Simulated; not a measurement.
**TiI3: densities and their differences**

Aim: see in TiI3 how the density differs from that of free atoms, which states sit where, how compression changes the bonding charge and how the density follows a moved atom. The geometry is as listed and is not relaxed.

Method: DFT PBE, scalar-relativistic, plane waves, PAW.

**1. The system as given**

The structure is monoclinic, space group C2/c (No. 15). Conventional cell: a = 12.834 Å, b = 7.397 Å, c = 6.516 Å, α = 90.00°, β = 90.13°, γ = 90.00°. Ti (site symmetry -1) has 6 I at 2.79 to 2.80 Å as nearest neighbours. I (site symmetry 1) has 2 Ti at 2.79 to 2.80 Å as nearest neighbours. I (site symmetry 2) has 2 Ti at 2.80 Å as nearest neighbours.

Cell or atoms stand a little off a more symmetric structure (P6_3/mcm at a tolerance of 0.3 Å), so results at this geometry aren't those of that ideal crystal.

Structure file:

```
CELL_PARAMETERS angstrom
6.41711 -3.69831 0.00000
6.41711 3.69831 0.00000
-0.01533 0.00000 6.51552
ATOMIC_POSITIONS crystal
Ti 0.00000 0.00000 0.50000
Ti 0.00000 0.00000 0.00000
I 0.99957 0.30696 0.74926
I 0.69227 0.30773 0.25000
I 0.30696 0.99957 0.24926
I 0.69304 0.00043 0.75074
I 0.30773 0.69227 0.75000
I 0.00043 0.69304 0.25074
```

The structure comes from the Materials Project (structure only).

**2. The base run**

input.yaml

```yaml
crystal:
  lattice:
    - [6.4171063658, -3.6983141586, 0.0]
    - [6.4171063658, 3.6983141586, 0.0]
    - [-0.0153299083, 0.0, 6.5155208428]
  atoms:
    - { symbol: Ti, position: [0.0, 0.0, 0.5], spin: 1.0 }
    - { symbol: Ti, position: [0.0, 0.0, 0.0], spin: 1.0 }
    - { symbol: I, position: [0.99956565, 0.30696468, 0.74926406] }
    - { symbol: I, position: [0.69226914, 0.30773086, 0.25] }
    - { symbol: I, position: [0.30696468, 0.99956565, 0.24926406] }
    - { symbol: I, position: [0.69303532, 0.00043435, 0.75073594] }
    - { symbol: I, position: [0.30773086, 0.69226914, 0.75] }
    - { symbol: I, position: [0.00043435, 0.69303532, 0.25073594] }
magnetization:
  spin_polarized: true
basis:
  ecutwfc: 420
  fft_grid_basis: typed
kpoints:
  mp_grid: { grid: [4, 4, 4] }
hamiltonian:
  xc: pbe
scf:
  occupations: { method: gaussian, width: 0.05 }
output:
  forces: true
  stress: true
  eigenvalues: true
  bader: true
  write_density: true
  volumetric_format: npy
  populations: true
  elf: true
```

Launch:

```sh
$ dft run input.yaml --threads 2 --pin off --max-ram 4096MiB --backend cpu --events-out ev --progress --plain --runs-dir out
```

Standard output (excerpt; [...] marks lines left out):

```text
Warning: RAYON_NUM_THREADS=2 ignored (pool sized by the plan → 2); use --threads N
[...]
Pseudopotentials: kind: paw
Pseudopotential: Ti, paw, valence charge 12, recommended cutoff 420 eV (normal), Ti.paw
Pseudopotential: I, paw, valence charge 17, recommended cutoff 420 eV (normal), I.paw
Functional definition: PBE
[...]
Crystal: 8 atoms, lattice volume = 309.259 Å³
Basis set: ecut = 420 eV, 6041 PW (Γ), exchange–correlation on 100×100×90 points (8 copies of the dense FFT grid, shifted against one another)
Bands: 77, of which v1, the nominal top of the filled ones, is band 63 counted from 1 (62 counted from 0)
Symmetry: 4 space group operations
Space group: C2/c (ITA 15), of the structure as read, at distance tolerance 6.8e-5 Å
Magnetic group: BNS 15.85 (UNI 92), of the structure as read, at distance tolerance 6.8e-5 Å
k-points: 24 of 64
[...]
Starting moments: Σ|m| = 2 μB on 2 of 8 sites
[...]
SCF iter   1: F=—  HF=-50085.985931 eV  |F-HF|=—  |Δ(HF+E_count)|=         —  Δρ=2.60e-2 (↑2.58e-2 ↓2.60e-2)  dr2=3.03e1  dr2_m=3.55e-2  M=1.500 μB ∫|m|=2.186 μB  β_m=0.30  ethr=3.10e-3  ⟨swp⟩=9.5  Hψ=18211  notcnv=0  defer=19
[...]
spin=Collinear: Kerker preconditioning applied to the charge; magnetization (m = ρ↑ − ρ↓) channel mixes plain (no charge-response kernel on spin).
[...]
Fermi energy:    6.298441 eV
[...]
--- Forces (eV/Å), atoms counted from 1 ---
  atom   1  Ti    -0.00000000     0.00000000     0.00000000
  atom   2  Ti    -0.00000000     0.00000000     0.00000000
  atom   3  I     -0.00517755    -0.00508108     0.00606935
  atom   4  I      0.00000000    -0.03354561     0.00000000
  atom   5  I     -0.00517755     0.00508108     0.00606935
  atom   6  I      0.00517755    -0.00508108    -0.00606935
  atom   7  I      0.00000000     0.03354561     0.00000000
  atom   8  I      0.00517755     0.00508108    -0.00606935
[...]
--- Stress (GPa, compression-positive) ---
        0.408086       0.000000       0.019936
        0.000000       0.360442       0.000000
        0.019936       0.000000      -0.362588
  P = ⅓ Tr σ = 0.1353 GPa (1.353 kbar)
--- Band table (eV; the first three rows and the last of 48) ---
[...]
--- Löwdin populations: 8 sites ---
  site symbol       q [e]    m [muB]
     0     Ti     11.3524     0.2754
     1     Ti     11.3524     0.2754
     2      I     17.1511    -0.0103
     3      I     17.1507    -0.0109
     4      I     17.1511    -0.0103
     5      I     17.1511    -0.0103
     6      I     17.1507    -0.0109
     7      I     17.1511    -0.0103
  spilling = 0.003091 (of n_electrons = 126.000000)
--- Bader charges: 8 sites ---
  site symbol  charge [e]  shift [e]    m [muB]
     0     Ti      1.4642     0.0017     0.2441
     1     Ti      1.4642     0.0017     0.2441
     2      I     -0.4882     0.0006     0.0027
     3      I     -0.4877     0.0006     0.0006
     4      I     -0.4882     0.0006     0.0027
     5      I     -0.4882     0.0006     0.0027
     6      I     -0.4877     0.0006     0.0006
     7      I     -0.4882     0.0006     0.0027
  estimated error of the sums over rays = 4.7e-4 e
```

Run time: 2.5 min. Hardware: 2 threads of Arm Neoverse V1, shared host; peak memory 1.1 GiB.

**3. The fields of the base run**

The maps below are laid out on this run's own conventional cell (a, b, c = 12.834, 7.397, 6.516 Å).

Density in a lattice plane of the grid's cell (edges 7.40 and 6.52 Å, at 0.000 of the third edge), which holds Ti and I.

Values in e/Å³, 10 rows by 12 columns:
```
 3.11  0.61  0.09  0.05  0.02  0.02  0.06  0.29  0.68  0.63  0.34  0.70
 0.19  0.14  0.09  0.05  0.02  0.02  0.16  1.02 11.07  5.65  0.61  0.21
 0.19  0.14  0.09  0.05  0.02  0.02  0.16  1.02 11.07  5.65  0.61  0.21
 3.11  0.61  0.09  0.05  0.02  0.02  0.06  0.29  0.68  0.63  0.34  0.70
10.19  3.44  0.17  0.12  0.09  0.05  0.03  0.05  0.09  0.12  0.17  3.44
 3.11  0.70  0.34  0.63  0.68  0.29  0.06  0.02  0.02  0.05  0.09  0.61
 0.19  0.21  0.61  5.65 11.07  1.02  0.16  0.02  0.02  0.05  0.09  0.14
 0.19  0.21  0.61  5.65 11.07  1.02  0.16  0.02  0.02  0.05  0.09  0.14
 3.11  0.70  0.34  0.63  0.68  0.29  0.06  0.02  0.02  0.05  0.09  0.61
10.19  3.44  0.17  0.12  0.09  0.05  0.03  0.05  0.09  0.12  0.17  3.44
```
Columns run along the first of these edges and rows up along the second, over one cell in 12 and 10 even steps from the bottom left corner. Atoms in the plane (fractional): Ti at (0.00, 0.50), Ti at (0.00, 0.00), I at (0.31, 0.25), I at (0.69, 0.75).

ELF in the same plane.

Ten even steps from ' ' (0.00) to '@' (0.75):
```
++##**..  ........      ..++%%@@@@@@@@%%==::####
%%**::                ..**@@@@@@%%%%%%@@%%::::**
::..........          --@@@@@@%%++++**%%@@##::..
----::::....          ++@@@@%%++------**%%%%++--
----::::....          ++@@@@%%++------**%%%%++--
::..........          --@@@@@@%%++++**%%@@##::..
%%**::                ..**@@@@@@%%%%%%@@%%::::**
++##**..  ........      ..++%%@@@@@@@@%%==::####
  ==%%--..--++****++::      ::++****++--..--%%==
++####::==%%@@@@@@@@%%++..      ........  ..**##
%%**::::%%@@%%%%%%@@@@@@**..                ::**
::..::##@@%%**++++%%@@@@@@--          ..........
----++%%%%**------++%%@@@@++          ....::::--
----++%%%%**------++%%@@@@++          ....::::--
::..::##@@%%**++++%%@@@@@@--          ..........
%%**::::%%@@%%%%%%@@@@@@**..                ::**
++####::==%%@@@@@@@@%%++..      ........  ..**##
  ==%%--..--++****++::      ::++****++--..--%%==
```
Columns run along the first of these edges and rows up along the second, over one cell in 24 and 18 even steps from the bottom left corner. Atoms in the plane (fractional): Ti at (0.00, 0.50), Ti at (0.00, 0.00), I at (0.31, 0.25), I at (0.69, 0.75).

Both are smooth fields of the valence electrons: close to the nuclei they are not physical.

Spin density (up less down) in a lattice plane of the grid's cell (edges 7.40 and 6.52 Å, at 0.000 of the third edge), which holds Ti and I.

Ten even steps from '0' (0.00 e/Å³) to '9' (0.22 e/Å³):
```
465100000000000000000002
011000000000000000000000
000000000000000000000000
000000000000000000000000
000000000000000000000000
000000000000000000000000
011000000000000000000000
465100000000000000000002
974100000000000000000147
420000000000000000000156
000000000000000000000011
000000000000000000000000
000000000000000000000000
000000000000000000000000
000000000000000000000000
000000000000000000000011
420000000000000000000156
974100000000000000000147
```
Columns run along the first of these edges and rows up along the second, over one cell in 24 and 18 even steps from the bottom left corner. Atoms in the plane (fractional): Ti at (0.00, 0.50), Ti at (0.00, 0.00), I at (0.31, 0.25), I at (0.69, 0.75).

Outside the cores ELF peaks at 0.82 beside I, off the lines to its neighbours, 1.4 Å from I.

The reference for the deformation density is the superposition of neutral spherical atoms (taken from a run stopped after its first cycle, not shown).

Deformation density: the crystal less neutral atoms. These are valence pseudo-densities (PAW): inside the atomic spheres they are not the true ones.

Deformation density in a lattice plane of the grid's cell (edges 7.41 and 6.52 Å, at 0.000 of the third edge), which holds Ti and I.

Ten even steps from ' ' (-214.48 × 10⁻³ e/Å³) to '@' (203.61 × 10⁻³ e/Å³):
```
##==::============++++++++========++++****++++++
@@**============++++++++==========++++******++##
**++++==========++++++======++++======++****++++
++++++++++++==++++++++====++++====**++==++**++++
++++++++++++==++++++++====++++====**++==++**++++
**++============++++++======++++======++****++++
@@**----========++++++++==========++++******++**
##::  --==========++++++++========++++****++++++
  ::--====++++++++====++++++====++++++++====--::
##++++++****++++========++++++++==========--  ::
@@**++******++++==========++++++++========----**
**++++****++======++++======++++++============++
++++++**++==++**====++++====++++++++==++++++++++
++++++**++==++**====++++====++++++++==++++++++++
**++++****++======++++======++++++==========++++
@@##++******++++==========++++++++============**
##++++++****++++========++++++++============::==
  --++++++++++++======++++++======++++++++++++--
```
Columns run along the first of these edges and rows up along the second, over one cell in 24 and 18 even steps from the bottom left corner. Atoms in the plane (fractional): Ti at (1.00, 0.50), Ti at (0.00, 0.00), I at (0.31, 0.25), I at (0.69, 0.75).

**What does the deformation density say about the bonding?**

I–Ti (2.79 Å): Δρ is +0.07 e/Å³ at the midpoint.
Outside the cores the largest gain is 0.07 e/Å³, 1.3 Å from an I nucleus, and the largest loss 0.08 e/Å³, at the edge of the Ti core regions.
In all about 0.16 e an atom is rearranged against the free atoms.
Bader charges: Ti +1.46 and I −0.49 e.

**Does the calculation give a gap?**

It is a metal at this level of theory.

**4. Energy-resolved densities and projections**

The windows are set from the levels of the base run, in eV from its Fermi level.

input.yaml

```yaml
crystal:
  lattice:
    - [6.4171063658, -3.6983141586, 0.0]
    - [6.4171063658, 3.6983141586, 0.0]
    - [-0.0153299083, 0.0, 6.5155208428]
  atoms:
    - { symbol: Ti, position: [0.0, 0.0, 0.5], spin: 0.23 }
    - { symbol: Ti, position: [0.0, 0.0, 0.0], spin: 0.23 }
    - { symbol: I, position: [0.99956565, 0.30696468, 0.74926406], spin: -0.01 }
    - { symbol: I, position: [0.69226914, 0.30773086, 0.25], spin: -0.01 }
    - { symbol: I, position: [0.30696468, 0.99956565, 0.24926406], spin: -0.01 }
    - { symbol: I, position: [0.69303532, 0.00043435, 0.75073594], spin: -0.01 }
    - { symbol: I, position: [0.30773086, 0.69226914, 0.75], spin: -0.01 }
    - { symbol: I, position: [0.00043435, 0.69303532, 0.25073594], spin: -0.01 }
magnetization:
  spin_polarized: true
basis:
  ecutwfc: 420
  fft_grid_basis: typed
kpoints:
  mp_grid: { grid: [4, 4, 4] }
hamiltonian:
  xc: pbe
scf:
  occupations: { method: gaussian, width: 0.05 }
  n_extra_bands: 10
output:
  forces: true
  stress: false
  eigenvalues: true
  bader: false
  write_density: false
  volumetric_format: npy
  populations: true
  band_densities:
    - { e_range: [-0.25, 0.25] }
    - { e_range: [-1.2, 0.0] }
    - { e_range: [0.0, 1.2] }
    - { e_range: [-0.93, 2.3] }
    - { e_range: [-4.37, -1.32] }
    - { e_range: [-5.36, -4.68] }
    - { e_range: [-13.77, -12.79] }
  dos:
    e_range: [-30, 8]
    de: 0.02
    method: { smearing: { sigma: 0.03, scheme: gaussian } }
    projected: { site_lists: { I: [I], Ti: [Ti] } }
checkpoint:
  read: start.run
  write: ck
  compress: false
  write_wavefunctions: false
  write_every: 100000
```

Launch:

```sh
$ dft run input.yaml --threads 2 --pin off --max-ram 4096MiB --backend cpu --events-out ev --progress --plain --runs-dir out
```

Standard output (excerpt; [...] marks lines left out):

```text
Warning: the band count 73 (scf.n_extra_bands) hosts the net moment |M| = 0.4000 μB (N_el = 126) but caps the reachable moment at 2·n_bands − N_el = 20.0000 μB, below the 76 bands that the automatic rule leaves for it — a moment growing past the seed, or the majority channel's smearing [...]
Warning: checkpoint.read: spin seed differs: saved 277062fd7920…, current d41f6ca4b239…; the loaded state replaces the seed-built initial guess (but the starting_ns of a DFT+U solve that opens without the state's occupation matrices), so the run may converge into the producing seed's [...]
Warning: RAYON_NUM_THREADS=2 ignored (pool sized by the plan → 2); use --threads N
scf.n_extra_bands = 10 over 63 filled bands (N_el = 126.0): the run solves 73 bands
[...]
Pseudopotentials: kind: paw
Pseudopotential: Ti, paw, valence charge 12, recommended cutoff 420 eV (normal), Ti.paw
Pseudopotential: I, paw, valence charge 17, recommended cutoff 420 eV (normal), I.paw
Functional definition: PBE
[...]
Crystal: 8 atoms, lattice volume = 309.259 Å³
Basis set: ecut = 420 eV, 6041 PW (Γ), exchange–correlation on 100×100×90 points (8 copies of the dense FFT grid, shifted against one another)
[...]
  atom   6  I      0.00518445    -0.00508424    -0.00606868
  atom   7  I      0.00000000     0.03356051     0.00000000
  atom   8  I      0.00518445     0.00508424    -0.00606868
[...]
--- Band table (eV; the first three rows and the last of 48) ---
[...]
--- Löwdin populations: 8 sites ---
  site symbol       q [e]    m [muB]
     0     Ti     11.3525     0.2754
     1     Ti     11.3525     0.2754
     2      I     17.1511    -0.0103
     3      I     17.1507    -0.0109
     4      I     17.1511    -0.0103
     5      I     17.1511    -0.0103
     6      I     17.1507    -0.0109
     7      I     17.1511    -0.0103
  spilling = 0.003091 (of n_electrons = 126.000000)
--- Band densities, each state counted as filled ---
  window                                       electrons  max residual (eV)  cut levels
  e_range: [-0.25, 0.25]             3.578125 + 0.359375             2.5e-5           0
  e_range: [-1.2, 0]                 1.203125 + 0.750000             6.6e-6           0
  e_range: [0, 1.2]                  5.046875 + 5.171875             2.6e-6           0
  e_range: [-0.93, 2.3]            10.000000 + 10.000000             2.6e-6           0
  e_range: [-4.37, -1.32]          16.000000 + 16.000000             4.7e-6           0
  e_range: [-5.36, -4.68]            2.000000 + 2.000000             4.6e-6           0
  e_range: [-13.77, -12.79]          6.000000 + 6.000000             4.7e-6           0
```

Wall time 80 s (2 threads of Arm Neoverse V1, shared host); peak memory 1 GiB.

```csv
window (eV from the Fermi level),what it holds,electrons a cell,main Löwdin character
−13.8 to −12.8 eV,a separate group of bands (semicore or deep states),12.00,I 5s (95 %)
−5.4 to −4.7 eV,a separate group of bands,4.00,I 5p (75 %) and Ti 4s (15 %)
−4.4 to −1.3 eV,a separate group of bands,32.00,I 5p (90 %) and Ti 3d (10 %)
−1.2 to 0.0 eV,the filled states just under the Fermi level,1.95,Ti 3d (85 %) and I 5p (15 %)
−0.9 to +2.3 eV,a separate group of bands,20.00,Ti 3d (80 %) and I 5p (20 %)
−0.25 to +0.25 eV,the states at the Fermi level,3.94,Ti 3d (85 %) and I 5p (15 %)
0.0 to +1.2 eV,the empty states just over the Fermi level,10.22,Ti 3d (85 %) and I 5p (15 %)
```

Density of the states at the Fermi level, scaled to one electron a cell, in a lattice plane of the grid's cell (edges 7.41 and 6.52 Å, at 0.000 of the third edge), which holds Ti and I.

Ten even steps from ' ' (-0.35 × 10⁻³ per Å³) to '@' (360.60 × 10⁻³ per Å³):
```
==++==..                                      ::
    ..                                          
                                                
                                                
                                                
                                                
    ..                                          
==++==..                                      ::
@@##--                                      --##
==::                                      ..==++
                                            ..  
                                                
                                                
                                                
                                                
                                            ..  
==::                                      ..==++
@@##--                                      --##
```
Columns run along the first of these edges and rows up along the second, over one cell in 24 and 18 even steps from the bottom left corner. Atoms in the plane (fractional): Ti at (1.00, 0.50), Ti at (0.00, 0.00), I at (0.31, 0.25), I at (0.69, 0.75).

Projected on a minimal set of atomic orbitals (Löwdin), they are Ti 3d (85 %) and I 5p (15 %). In space (atomic cells sized by Bader volumes) the density divides as Ti about 70 % and I about 30 %. It nearly vanishes midway along I–Ti contacts. Its net spin polarisation is +82 % (up less down). The states are tightly held on the atoms.

[end of part 1 of 2]
